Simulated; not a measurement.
# CaIn2Au: one candidate structure, part 3 of 3

Where does CaIn2Au go from the start given, structure reported for this formula (Cmcm, No. 63)?

DFT r2SCAN, scalar-relativistic, plane waves, PAW.

**4. Changing settings: occupations.method tetrahedron, n_extra_bands 2, width left out**

The input, input.yaml:

```yaml
crystal:
  lattice:
    - [2.2898866098, -5.4289348305, 0.0]
    - [2.2898866098, 5.4289348305, 0.0]
    - [0.0, 0.0, 7.6082055525]
  atoms:
    - { symbol: Ca, position: [0.925324261, 0.074675739, 0.75] }
    - { symbol: Ca, position: [0.074675739, 0.925324261, 0.25] }
    - { symbol: In, position: [0.635645966, 0.364354034, 0.5506995995] }
    - { symbol: In, position: [0.364354034, 0.635645966, 0.0506995995] }
    - { symbol: In, position: [0.364354034, 0.635645966, 0.4493004005] }
    - { symbol: In, position: [0.635645966, 0.364354034, 0.9493004005] }
    - { symbol: Au, position: [0.2110741103, 0.7889258897, 0.75] }
    - { symbol: Au, position: [0.7889258897, 0.2110741103, 0.25] }
basis:
  ecutwfc: 500
kpoints:
  mp_grid: { grid: [10, 10, 6] }
hamiltonian:
  xc: r2scan
scf:
  occupations: { method: tetrahedron }
  n_extra_bands: 2
output:
  forces: true
  eigenvalues: true
  stress: true
```

Launch:

```console
dft run input.yaml --threads 1 --pin off --max-ram 2560MiB --backend cpu --events-out ev --progress --plain --runs-dir out
```

The log of the run (excerpt; [...] marks lines left out):

```text
Warning: output.forces, output.stress, relax.cell or npt_langevin: where a Kohn–Sham band that disperses or a degenerate level is filled in part under the method tetrahedron, the forces or the stress that this run publishes need not agree with its energy (scf.occupations.method in the [...]
Warning: RAYON_NUM_THREADS=1 ignored (pool sized by the plan → 1); use --threads N
scf.n_extra_bands = 2 over 55 filled bands (N_el = 110.0): the run solves 57 bands
[...]
Pseudopotentials: kind: paw
Pseudopotential: Ca, paw, valence charge 10, recommended cutoff 500 eV (meta_gga), Ca.paw
[...]
  atom   2  Ca    -0.00000000    -0.00194883     0.00000000
  atom   3  In     0.00000000    -0.00183770     0.00367453
  atom   4  In    -0.00000000     0.00183770     0.00367453
  atom   5  In    -0.00000000     0.00183770    -0.00367453
  atom   6  In     0.00000000    -0.00183770    -0.00367453
  atom   7  Au     0.00000000    -0.00123468     0.00000000
  atom   8  Au    -0.00000000     0.00123468    -0.00000000
[...]
--- Stress (GPa, compression-positive) ---
       -0.021024       0.000000       0.000000
        0.000000      -0.000959      -0.000000
        0.000000      -0.000000      -0.032084
  P = ⅓ Tr σ = -0.0180 GPa (-0.180 kbar)
--- Band table (eV; the first three rows and the last of 124) ---
[...]
```

Wall time 2.4 min (1 thread of Arm Neoverse V2, shared host); peak memory 1.7 GiB.

```csv
run,ending,energy change,pressure (GPa),gap (eV),force (eV/Å),cycles,time
step 3,converged,0,0.0,0.00,0.00,-,13 min
variant,converged,0.0 meV/atom (σ→0),0.0,0.00,0.00,9,2.4 min
```

Changing the smearing and band count hardly moves the energy: 0.0 meV/atom.

**5. Results**

The summary covers parts 1 to 3. Changes of volume or cell count from the first structure of part 1.

Formation energies count from the elements, computed with the same settings in runs not shown here.

```
                          quantity                                                                       value
               cell (conventional)  a = 4.580 Å, b = 10.858 Å, c = 7.608 Å, α = 90.00°, β = 90.00°, γ = 90.00°
                       space group                                                               Cmcm (No. 63)
                            volume                                                               23.65 Å³/atom
                   gap on the mesh                                                                none (metal)
formation energy from the elements                                                              -0.638 eV/atom
```

In words: The space group stayed Cmcm, and from the first guess the volume went from 23.29 to 23.65 Å³/atom. With -0.64 eV/atom it lies under the elements, which doesn't yet make it stable against other compounds of them. Spin-orbit coupling is left out for Au.
